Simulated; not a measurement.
# Si2GeH8: inputs that go wrong

3 inputs were typed for Si2GeH8. Each is run as it stands; the log then has to tell whether the result can be used.

The runs use an electronic-structure code, Gaussian basis; the settings change from run to run.

## Step 1: The relaxed structure

The geometry comes from an earlier relaxation with PBE0-D4 in a triple-zeta def2 set; it is a stationary point, not always the lowest conformer.

SMILES `[SiH3][SiH2][GeH3]`, 11 atoms, charge 0, spin multiplicity 1.

Atoms are counted from 1 here; the program's logs count them from 0.

Bond lengths: Si1–Si2 2.337 Å, Si1–H4 1.488 Å, Si1–H5 1.488 Å, Si1–H6 1.488 Å, Si2–Ge3 2.380 Å, Si2–H7 1.490 Å, Si2–H8 1.490 Å, Ge3–H9 1.538 Å, Ge3–H10 1.538 Å, Ge3–H11 1.538 Å. Angles: Si2–Si1–H4 111.3°, Si2–Si1–H5 109.7°, Si2–Si1–H6 109.7°, H4–Si1–H5 108.8°, H4–Si1–H6 108.8°, H5–Si1–H6 108.6°, Si1–Si2–Ge3 110.4°, Si1–Si2–H7 109.9°, Si1–Si2–H8 109.9°, Ge3–Si2–H7 109.3°, Ge3–Si2–H8 109.3°, H7–Si2–H8 108.2°, Si2–Ge3–H9 110.2°, Si2–Ge3–H10 110.2°, Si2–Ge3–H11 111.3°, H9–Ge3–H10 108.2°, H9–Ge3–H11 108.5°, H10–Ge3–H11 108.5°.

As a file:

```csv
atom,x (Å),y (Å),z (Å)
Si1,-1.30227,1.33503,-0.63298
Si2,-0.43370,-0.81624,-0.35233
Ge3,1.60081,-0.73371,0.87989
H4,-2.57605,1.30838,-1.40105
H5,-0.32052,2.18071,-1.36398
H6,-1.55867,1.94962,0.69740
H7,-0.17833,-1.43639,-1.68230
H8,-1.41552,-1.66726,0.37598
H9,1.35761,-0.10795,2.26375
H10,2.63604,0.12795,0.13716
H11,2.19062,-2.14017,1.07845
```

## Step 2: Attempt 1

File in.yaml:

```yaml
crystal:
  periodic: [false, false, false]
  atoms:
    - {symbol: Si, position_ang: [-1.209326, 1.261426, -0.796347]}
    - {symbol: Si, position_ang: [-0.350619, -0.669982, -0.400824]}
    - {symbol: Ge, position_ang: [1.512283, -0.634858, 0.677316]}
    - {symbol: H, position_ang: [-2.806093, 1.575250, -1.407684]}
    - {symbol: H, position_ang: [-0.379851, 2.236611, -1.542978]}
    - {symbol: H, position_ang: [-1.473219, 2.108478, 0.435417]}
    - {symbol: H, position_ang: [-0.344266, -1.353931, -1.732703]}
    - {symbol: H, position_ang: [-1.626021, -1.361992, 0.253072]}
    - {symbol: H, position_ang: [1.284710, -0.140265, 2.241418]}
    - {symbol: H, position_ang: [2.759983, 0.353383, 0.102584]}
    - {symbol: H, position_ang: [2.034528, -1.941510, 0.846854]}
basis:
  gaussian: {orbitals: cc-pVTZ-DK, nuclear_model: gaussian, point_charges: [{charge: 1.00, position_ang: [7.257, 0.649, 0.949]}]}
hamiltonian: {xc: {name: HF}}
correlation: {method: mp2, frozen_orbitals: {Si: 0}}
output: {forces: true}
```

On the command line:

```console
$ dft run in.yaml --threads 4 --pin off --events-out ev --progress --plain --max-ram 10444MiB
```

What it wrote:

```text
Functional definition: HF
  name "HF"
  cite "Fock, Z. Phys. 61, 126 (1930) doi:10.1007/BF01340294"
  parent pbe
  exchange = exact_x
  correlation = 0
Error: "frozen_orbitals" has no count for Ge
```

Run time: 0.05 s. Hardware: 4 threads of AMD EPYC 7B13, shared host.

Diagnosis: Refused before any calculation. Frozen orbitals are typed for one element alone, and the program wants a count for each. Its coordinates are also moved off the relaxed structure (shortest distance 1.42 Å, against 1.49 Å), and have to be restored too. 

## Step 3: Attempt 2

File in.yaml:

```yaml
crystal:
  periodic: [false, false, false]
  atoms:
    - {symbol: Si, position_ang: [-1.302271, 1.335033, -0.632979]}
    - {symbol: Si, position_ang: [-0.433702, -0.816236, -0.352328]}
    - {symbol: Ge, position_ang: [1.600812, -0.733706, 0.879886]}
    - {symbol: H, position_ang: [-2.576046, 1.308381, -1.401049]}
    - {symbol: H, position_ang: [-0.320517, 2.180705, -1.363978]}
    - {symbol: H, position_ang: [-1.558674, 1.949622, 0.697398]}
    - {symbol: H, position_ang: [-0.178325, -1.436387, -1.682299]}
    - {symbol: H, position_ang: [-1.415521, -1.667256, 0.375977]}
    - {symbol: H, position_ang: [1.357609, -0.107951, 2.263745]}
    - {symbol: H, position_ang: [2.636037, 0.127945, 0.137159]}
    - {symbol: H, position_ang: [2.190618, -2.140171, 1.078448]}
basis:
  gaussian: {orbitals: LANL2DZ, final_grid: {core_spheres: 8, valence_spheres: 7, degree: 23}}
hamiltonian: {xc: {name: HSE06}}
output: {forces: true}
```

The command is unchanged.

What it wrote:

```text
Error: <dir> can't be read: No such file or directory (os error 2)
```

Wall time 0.05 s (4 threads of AMD EPYC 7B13, shared host).

**Diagnosis.** The program refused the input before any cycle. Its message: «<dir> can't be read: No such file or directory (os error 2)» No basis of that name is known. Remedy: choose a basis that the program's library holds for every element.

## Step 4: Attempt 3

File in.yaml:

```yaml
crystal:
  periodic: [false, false, false]
  atoms:
    - {symbol: Si, position_ang: [-1.458544, 1.495237, -0.708936]}
    - {symbol: Si, position_ang: [-0.485746, -0.914184, -0.394607]}
    - {symbol: Ge, position_ang: [1.792909, -0.821751, 0.985473]}
    - {symbol: H, position_ang: [-2.885171, 1.465386, -1.569175]}
    - {symbol: H, position_ang: [-0.358979, 2.442390, -1.527655]}
    - {symbol: H, position_ang: [-1.745715, 2.183577, 0.781085]}
    - {symbol: H, position_ang: [-0.199724, -1.608754, -1.884175]}
    - {symbol: H, position_ang: [-1.585384, -1.867327, 0.421094]}
    - {symbol: H, position_ang: [1.520522, -0.120905, 2.535394]}
    - {symbol: H, position_ang: [2.952362, 0.143299, 0.153618]}
    - {symbol: H, position_ang: [2.453492, -2.396991, 1.207861]}
basis:
  gaussian: {orbitals: pcseg-2}
hamiltonian: {xc: {name: M06-2X}}
output: {forces: true}
```

Launched as before.

What it wrote:

```text
Error: YAML parse error: error: line 17 column 19: hamiltonian.xc: no functional is named "M06-2X"; the names, which are not case-sensitive, are SVWN5, SPW92, PBE, PBE0, PBEsol, revPBE, revPBE0, RPBE, rPW86-PBE, HSE06, wPBEh, LC-wPBE, HISS, HF, BLYP, B3LYP, B3LYP5, BHLYP, CAM-B3LYP, r2SCAN, r2SCANh, r2SCAN0, r2SCAN50, B97, wB97, wB97X, wB97X-V, B97M-V, wB97M-V, B2PLYP, B2GP-PLYP, PBE0-DH, PBE-QIDH
  --> <input>:17:19
   |
15 | basis:
16 |   gaussian: {orbitals: pcseg-2}
17 | hamiltonian: {xc: {name: M06-2X}}
   |                   ^ hamiltonian.xc: no functional is named "M06-2X"; the names, which are not case-sensitive, are SVWN5, SPW92, PBE, PBE0, PBEsol, revPBE, revPBE0, RPBE, rPW86-PBE, HSE06, wPBEh, LC-wPBE, HISS, HF, BLYP, B3LYP, B3LYP5, BHLYP, CAM-B3LYP, r2SCAN, r2SCANh, r2SCAN0, r2SCAN50, B97, wB97, wB97X, wB97X-V, B97M-V, wB97M-V, B2PLYP, B2GP-PLYP, PBE0-DH, PBE-QIDH
18 | output: {forces: true}
   |
```

Run time: 0.05 s. Hardware: 4 threads of AMD EPYC 7B13, shared host.

What is wrong: Refused before any calculation. The method's name isn't one that the program takes here. Its coordinates are also moved off the relaxed structure (shortest distance 1.67 Å, against 1.49 Å), and have to be restored too. To mend it, name a functional that the program knows.

## Step 5: How the tries ended

```csv
attempt,level,ended,cause,time
1,MP2/cc-pVTZ-DK,refused,"frozen orbitals are typed for one element alone, and the program wants a count for each",0.05 s
2,HSE06/LANL2DZ,refused,no basis of that name is known,0.05 s
3,M06-2X/pcseg-2,refused,the method's name isn't one that the program takes here,0.05 s
```

3 refused. A refusal costs next to no computing time.
